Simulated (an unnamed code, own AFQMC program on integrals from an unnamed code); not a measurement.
**TiH₂O (triplet): AFQMC on the coupled-cluster ladder, def2-TZVPP**

How near does AFQMC come to the top of the ladder for TiH₂O (triplet)?

Method: def2-TZVPP, frozen cores; program: unnamed code, Gaussian basis, and an in-house AFQMC program on its integrals; all values are calculated.

The runs, in order: PBE (unrestricted); CCSD(T) on UHF; r2SCAN (unrestricted); PBE0 (unrestricted); B3LYP (unrestricted); wB97M-V (unrestricted); B2PLYP (unrestricted); Phaseless AFQMC, CISD trial on UHF.

2 further runs of the same task are left out: 2 that didn't finish.

## 1. The system

The geometry is a PBE0/def2-TZVP stationary point (not a proven minimum) of the parent state, kept for this charge and spin.

4 atoms, charge 0, spin multiplicity 3.

Atoms are counted from 1 here; the program's logs count them from 0.

Bond lengths: Ti1–O2 2.044 Å, O2–H3 0.981 Å, O2–H4 0.981 Å. Angles: Ti1–O2–H3 103.2°, Ti1–O2–H4 103.2°, H3–O2–H4 106.9°.

## 2. PBE (unrestricted)

Input file in.yaml:

```yaml
crystal:
  periodic: [false, false, false]
  atoms:
    - {symbol: Ti, position_ang: [0.016738, 0.000000, 0.565894]}
    - {symbol: O, position_ang: [-0.103234, 0.000000, -1.474968]}
    - {symbol: H, position_ang: [0.421905, 0.787859, -1.730774]}
    - {symbol: H, position_ang: [0.421904, -0.787859, -1.730774]}
basis:
  gaussian: {orbitals: def2-TZVPP}
magnetization: {spin_polarized: true, initial_magnetization: 2}
hamiltonian: {xc: {name: PBE}}
output: {orbitals: {seedname: orbitals}}
```

Launch:

```console
$ dft run in.yaml --threads 1 --pin off --events-out ev --progress --plain --max-ram 5632MiB --backend cpu
```

Output:

```text
Functional definition: PBE
  name "PBE"
  cite "Perdew, Burke & Ernzerhof, Phys. Rev. Lett. 77, 3865 (1996) doi:10.1103/PhysRevLett.77.3865"
  parent pbe
  parameter kappa = 0.804
  parameter beta = 0.06672455060314922
  exchange = pbe_x(kappa = kappa, mu = beta*pi^2/3)
  correlation = pbe_c(beta = beta)
701 factors; their error is unknown
mean field evaluation 1: about -25160.2872 eV, gradient 7.3e1 eV
mean field evaluation 2: about -25090.8333 eV, gradient 1.4e2 eV
mean field evaluation 4: about -25183.6176 eV, gradient 1.6e1 eV
mean field evaluation 8: about -25184.5919 eV, gradient 6.2e-1 eV
mean field evaluation 16: about -25184.6576 eV, gradient 1.1e-1 eV
mean field evaluation 32: about -25184.6528 eV, gradient 6.3e-5 eV
mean field evaluation 64: about -25184.4796 eV, gradient 4.1e-1 eV
mean field evaluation 96: about -25184.2981 eV, gradient 1.6e0 eV
mean field evaluation 128: about -25184.5830 eV, gradient 3.8e-1 eV
mean field -25184.65276392 eV, -925.5189183032 hartree, gradient 9.1e-6 eV, S^2 2.030374; 5 other end points of the search recorded, 0 dependent functions left out
reference -25184.65280220 eV, -925.5189197099 hartree; 17, 15 occupied and 106, 108 virtual orbitals, 701 factors
Total energy: -25184.65280220 eV, -925.5189197099 hartree
```

Run time: 32 s. Hardware: 1 thread of AMD EPYC 7R13 (Zen 3), shared host; peak memory 2.2 GiB.

From the report: ⟨S²⟩ of the determinant 2.030 (pure triplet: 2.00).

## 3. CCSD(T) on UHF

Changes to in.yaml since step 2:

```diff
@@ -10,3 +10,2 @@
 magnetization: {spin_polarized: true, initial_magnetization: 2}
-hamiltonian: {xc: {name: PBE}}
-output: {orbitals: {seedname: orbitals}}
+correlation: {method: ccsd_t, electrons: outside_noble_gas, hamiltonian_folder: ham}
```

Launch:

```console
$ dft run in.yaml --threads 1 --pin off --events-out ev --progress --plain --max-ram 16896MiB --backend cuda --devices 0, --max-vram 18GiB
```

Output, shortened:

```text
Functional definition: HF
  name "HF"
  cite "Fock, Z. Phys. 61, 126 (1930) doi:10.1007/BF01340294"
  parent pbe
[...]
798 factors; integrals over basis functions are off by at most 8.0e-4 eV
[...]
mean field -25155.75905857 eV, -924.4570942167 hartree, gradient 9.6e-9 eV, S^2 2.324111; 32 other end points of the search recorded, 0 dependent functions left out
determinant -25155.75905857 eV, -924.4570942167 hartree, with singles and doubles -25164.77768185 eV, -924.7885225091 hartree
determinant -25155.75335793 eV, -924.4568847217 hartree, with singles and doubles -25164.78197163 eV, -924.7886801555 hartree
determinant -25155.73016712 eV, -924.4560324752 hartree, with singles and doubles -25164.75634766 eV, -924.7877384922 hartree
determinant -25155.70866685 eV, -924.4552423550 hartree, with singles and doubles -25164.76865877 eV, -924.7881909170 hartree
[...]
determinant -25155.70866685 eV, -924.4552423550 hartree, with singles and doubles -25164.71639309 eV, -924.7862701885 hartree
determinant -25155.69749861 eV, -924.4548319298 hartree, with singles and doubles -25164.72301713 eV, -924.7865136177 hartree
determinant -25155.48928507 eV, -924.4471802233 hartree, with singles and doubles -25164.65740932 eV, -924.7841025751 hartree
determinant -25155.41447724 eV, -924.4444310861 hartree, with singles and doubles -25164.57695029 eV, -924.7811457602 hartree
10 core orbitals not correlated: weight in the atoms' cores, before any rotation towards them, 0.984 or more for the frozen orbitals, at most 0.015 for the correlated occupied ones
reference -25155.75335793 eV, -924.4568847217 hartree; 7, 5 occupied and 106, 108 virtual orbitals, 798 factors
second order -8.33651532 eV of doubles, -0.00000000 eV of singles
cycle   1  -8.98315634 eV  change   -7.8e-7 eV  update   7.0e-6
perturbative correction -0.34201144 eV, -0.0125686885 hartree
Total energy: -25165.07852570 eV, -924.7995783166 hartree
```

Run time: 1.9 min. Hardware: 1 × NVIDIA H100 80GB HBM3 with 1 thread of AMD EPYC 7R13 (Zen 3), shared host; peak host memory 2.2 GiB.

From the report: ⟨S²⟩ of the determinant 2.286 (pure triplet: 2.00); correlation -9.3252 eV; T1 0.067; largest double amplitude 0.15.

This run also writes the integrals to the folder ham.

## 4. r2SCAN (unrestricted)

Changes to in.yaml since step 3:

```diff
@@ -10,2 +10,2 @@
 magnetization: {spin_polarized: true, initial_magnetization: 2}
-correlation: {method: ccsd_t, electrons: outside_noble_gas, hamiltonian_folder: ham}
+hamiltonian: {xc: {name: r2SCAN}}
```

Launch:

```console
$ dft run in.yaml --threads 1 --pin off --events-out ev --progress --plain --max-ram 5632MiB --backend cpu
```

Output, shortened:

```text
Functional definition: r2SCAN
  name "r2SCAN"
  cite "Furness, Kaplan, Ning, Perdew & Sun, J. Phys. Chem. Lett. 11, 8208 (2020) doi:10.1021/acs.jpclett.0c02405"
  cite "Furness, Kaplan, Ning, Perdew & Sun, J. Phys. Chem. Lett. 11, 9248 (2020) doi:10.1021/acs.jpclett.0c03077"
  parent r2scan
[...]
701 factors; their error is unknown
[...]
mean field -25191.06428587 eV, -925.7545373892 hartree, gradient 7.4e-6 eV, S^2 2.125213; 5 other end points of the search recorded, 0 dependent functions left out
reference -25191.06431465 eV, -925.7545384465 hartree; 17, 15 occupied and 106, 108 virtual orbitals, 701 factors
Total energy: -25191.06431465 eV, -925.7545384465 hartree
```

Wall time 91 s (1 thread of AMD EPYC 7R13 (Zen 3), shared host); peak memory 2.2 GiB.

From the report: ⟨S²⟩ of the determinant 2.125 (pure triplet: 2.00).

## 5. PBE0 (unrestricted)

Changes to in.yaml since step 4:

```diff
@@ -10,2 +10,3 @@
 magnetization: {spin_polarized: true, initial_magnetization: 2}
-hamiltonian: {xc: {name: r2SCAN}}
+hamiltonian: {xc: {name: PBE0}}
+output: {orbitals: {seedname: orbitals}}
```

Same command.

Output, shortened:

```text
Functional definition: PBE0
  name "PBE0"
  cite "Adamo & Barone, J. Chem. Phys. 110, 6158 (1999) doi:10.1063/1.478522"
  cite "Perdew, Burke & Ernzerhof, Phys. Rev. Lett. 77, 3865 (1996) doi:10.1103/PhysRevLett.77.3865"
  parent pbe
[...]
781 factors; their error is unknown
[...]
mean field -25185.45914916 eV, -925.5485524141 hartree, gradient 9.8e-6 eV, S^2 2.030156; 4 other end points of the search recorded, 0 dependent functions left out
reference -25185.45917780 eV, -925.5485534670 hartree; 17, 15 occupied and 106, 108 virtual orbitals, 781 factors
Total energy: -25185.45917780 eV, -925.5485534670 hartree
```

It took 16 s on 1 thread of AMD EPYC 7R13 (Zen 3), shared host; peak memory 2.2 GiB.

From the report: ⟨S²⟩ of the determinant 2.030 (pure triplet: 2.00).

## 6. B3LYP (unrestricted)

Changes to in.yaml since step 5:

```diff
@@ -10,3 +10,2 @@
 magnetization: {spin_polarized: true, initial_magnetization: 2}
-hamiltonian: {xc: {name: PBE0}}
-output: {orbitals: {seedname: orbitals}}
+hamiltonian: {xc: {name: B3LYP}}
```

Launched as before.

Output, shortened:

```text
Functional definition: B3LYP
  name "B3LYP"
  cite "Stephens, Devlin, Chabalowski & Frisch, J. Phys. Chem. 98, 11623 (1994) doi:10.1021/j100096a001"
  cite "Becke, Phys. Rev. A 38, 3098 (1988) doi:10.1103/PhysRevA.38.3098"
  cite "Lee, Yang & Parr, Phys. Rev. B 37, 785 (1988) doi:10.1103/PhysRevB.37.785"
  cite "Vosko, Wilk & Nusair, Can. J. Phys. 58, 1200 (1980) doi:10.1139/p80-159"
[...]
767 factors; their error is unknown
[...]
mean field -25193.81789600 eV, -925.8557306950 hartree, gradient 6.7e-6 eV, S^2 2.023788; 6 other end points of the search recorded, 0 dependent functions left out
reference -25193.81809499 eV, -925.8557380077 hartree; 17, 15 occupied and 106, 108 virtual orbitals, 767 factors
Total energy: -25193.81809499 eV, -925.8557380077 hartree
```

Run time: 28 s. Hardware: 1 thread of AMD EPYC 7R13 (Zen 3), shared host; peak memory 2.2 GiB.

From the report: ⟨S²⟩ of the determinant 2.024 (pure triplet: 2.00).

## 7. wB97M-V (unrestricted)

Changes to in.yaml since step 6:

```diff
@@ -10,2 +10,3 @@
 magnetization: {spin_polarized: true, initial_magnetization: 2}
-hamiltonian: {xc: {name: B3LYP}}
+hamiltonian: {xc: {name: wB97M-V}}
+output: {orbitals: {seedname: orbitals}}
```

The command is unchanged.

Output, shortened:

```text
Functional definition: wB97M-V
  name "wB97M-V"
  cite "Mardirossian & Head-Gordon, J. Chem. Phys. 144, 214110 (2016) doi:10.1063/1.4952647"
  cite "Becke, J. Chem. Phys. 107, 8554 (1997) doi:10.1063/1.475007"
  cite "Vydrov & Van Voorhis, J. Chem. Phys. 133, 244103 (2010) doi:10.1063/1.3521275"
  # Of w^i u^j: cxij and so on, Table III.
[...]
  gx(w, u) = 1 - cx + cx01*u + cx10*w
  gss(w, u) = css00 + css04*u^4 + css10*w + css20*w^2 + css43*w^4*u^3
  gos(w, u) = cos00 + cos10*w + (cos20 + cos21*u)*w^2 + (cos60 + cos61*u)*w^6
[...]
      + integral(e_c_pw_mod_opposite_spin*gos(b97_w_opposite, b97_u_opposite)) + vv10(b, c)
733 factors; their error is unknown
150 factors; integrals over basis functions are off by at most 1.2e-4 eV
[...]
mean field -25190.93355576 eV, -925.7497331461 hartree, gradient 6.1e-6 eV, S^2 2.023450; 7 other end points of the search recorded, 0 dependent functions left out
reference -25190.93359950 eV, -925.7497347537 hartree; 17, 15 occupied and 106, 108 virtual orbitals, 733 factors
Total energy: -25190.93359950 eV, -925.7497347537 hartree
```

It took 2.2 min on 1 thread of AMD EPYC 7R13 (Zen 3), shared host; peak memory 2.2 GiB.

From the report: ⟨S²⟩ of the determinant 2.023 (pure triplet: 2.00).

## 8. B2PLYP (unrestricted)

Changes to in.yaml since step 7:

```diff
@@ -10,3 +10,3 @@
 magnetization: {spin_polarized: true, initial_magnetization: 2}
-hamiltonian: {xc: {name: wB97M-V}}
-output: {orbitals: {seedname: orbitals}}
+hamiltonian: {xc: {name: B2PLYP}}
+correlation: {electrons: outside_noble_gas}
```

Launched as before.

Output, shortened:

```text
Functional definition: B2PLYP
  name "B2PLYP"
  cite "Grimme, J. Chem. Phys. 124, 034108 (2006) doi:10.1063/1.2148954"
  cite "Becke, Phys. Rev. A 38, 3098 (1988) doi:10.1103/PhysRevA.38.3098"
  cite "Lee, Yang & Parr, Phys. Rev. B 37, 785 (1988) doi:10.1103/PhysRevB.37.785"
[...]
798 factors; integrals over basis functions are off by at most 8.0e-4 eV
[...]
mean field -25182.26317844 eV, -925.4311026566 hartree, gradient 1.6e-6 eV, S^2 2.016305; 9 other end points of the search recorded, 0 dependent functions left out
10 core orbitals not correlated: weight in the atoms' cores, before any rotation towards them, 0.990 or more for the frozen orbitals, at most 0.008 for the correlated occupied ones
reference -25182.26330215 eV, -925.4311072027 hartree; 7, 5 occupied and 106, 108 virtual orbitals, 798 factors
second order -10.54490331 eV of doubles, -0.00000000 eV of singles
Total energy: -25185.11042604 eV, -925.5357370760 hartree
```

It took 65 s on 1 thread of AMD EPYC 7R13 (Zen 3), shared host; peak memory 2.2 GiB.

From the report: ⟨S²⟩ of the determinant 2.016 (pure triplet: 2.00).

## 9. Phaseless AFQMC, CISD trial on UHF

It reads the integrals that the CCSD(T) run on this determinant wrote.

Launch:

```console
$ afqmc ham --method phaseless --trial cisd --walkers 700 --populations 10 --least-time 60 --time-step 0.005 --steps-per-block 50 --equilibration-blocks 40 --max-blocks 4000 --target-error 0.00021 --factor-cut 1e-05 --start spin_pure --seed 4368 --release-times 0.24,0.5,1,1.5 --release-step 0.02 --release-every 3 --taylor-order 6
```

Output:

```text
orbitals 113  electrons 7 5  factors 773 of 798
reference energy -924.45688472 Eh
CCSD correlation -0.33012484 Eh in 36 cycles, weight of the determinant in the CISD state 0.7685
energy of the start -924.752781 Eh
 block  time / (1/Eh)  mean weight  energy / Eh
     1     0.250  1.0009  -924.776317
     2     0.500  1.0009  -924.787709
     3     0.750  1.0004  -924.791497
     4     1.000  1.0006  -924.796398
     5     1.250  1.0006  -924.800236
     6     1.500  0.9996  -924.797768
     7     1.750  1.0002  -924.797172
     8     2.000  0.9993  -924.793035
     9     2.250  0.9993  -924.797993
    10     2.500  0.9996  -924.798632
    13     3.250  1.0003  -924.800712
    17     4.250  0.9999  -924.801603
    21     5.250  1.0000  -924.803926
    25     6.250  0.9994  -924.796359
    29     7.250  1.0008  -924.798139
    33     8.250  1.0011  -924.799365
    37     9.250  0.9996  -924.799343
    41    10.250  1.0005  -924.804359
    45    11.250  1.0014  -924.801049
    49    12.250  1.0014  -924.794706
    53    13.250  0.9996  -924.794569
    57    14.250  1.0007  -924.799148
    61    15.250  1.0017  -924.802529
    65    16.250  1.0001  -924.804458
    69    17.250  1.0006  -924.805550
    73    18.250  1.0004  -924.806175
    77    19.250  0.9993  -924.803023
    81    20.250  0.9991  -924.802515
    85    21.250  1.0001  -924.798995
    89    22.250  0.9999  -924.802523
    93    23.250  0.9997  -924.798103
    97    24.250  1.0008  -924.797562
   101    25.250  0.9994  -924.799838
   105    26.250  1.0008  -924.802309
   109    27.250  1.0010  -924.796699
   113    28.250  1.0000  -924.800720
   117    29.250  0.9998  -924.803711
   121    30.250  1.0006  -924.802018
   125    31.250  1.0010  -924.796608
   129    32.250  1.0003  -924.799319
   133    33.250  1.0000  -924.799139
   137    34.250  1.0003  -924.799261
   141    35.250  1.0020  -924.795188
   145    36.250  1.0006  -924.797594
   149    37.250  0.9998  -924.795193
   153    38.250  0.9992  -924.799273
   157    39.250  0.9996  -924.800154
   161    40.250  1.0003  -924.798748
error from the spread of 10 populations
released: time / (1/Eh)  energy / Eh  error  mean overlap
  0.24  -924.801942  0.000932  0.9938
  0.50  -924.800806  0.000481  0.9902
  1.00  -924.801488  0.000637  0.9834
  1.50  -924.800644  0.000624  0.9812
energy -924.800043 +/- 0.000311 Eh
```

Hardware: 1 × NVIDIA H100 80GB HBM3 with 2 threads of AMD EPYC 7R13 (Zen 3), shared host.

Energy -25165.0912 ± 0.0085 eV. Caveats: constraint bias not in the error.

## 10. AFQMC on the ladder

On the UHF determinant, counted from CCSD(T) (a yardstick, not exact):

```
                                               level  energy (eV)  from CCSD(T) (kcal/mol)  statistical error (kcal/mol)
                                                  HF  -25155.7534                  +215.04                                       
                                                 MP2  -25164.0899                   +22.80                                       
                                                CCSD  -25164.7365                    +7.89                                       
                                             CCSD(T)  -25165.0785                     0.00                                       
Phaseless AFQMC, CISD trial, step 0.005, 700 walkers  -25165.0912                    -0.29                          0.19
```

The functionals' totals stand on their own zeros and serve differences with other points: PBE -25184.653 eV; r2SCAN -25191.064 eV; PBE0 -25185.459 eV; B3LYP -25193.818 eV; wB97M-V -25190.934 eV; B2PLYP -25185.110 eV.

## 11. Summary of results

```
                                       quantity                  value
Phaseless AFQMC, CISD trial on UHF from CCSD(T)  -0.29 ± 0.19 kcal/mol
```

**Reading.** On UHF the phaseless walk with the CISD trial lies -0.29 kcal/mol from CCSD(T), within three error bars. Error bars are statistical and leave out the constraint, the time step and what remains of the start.
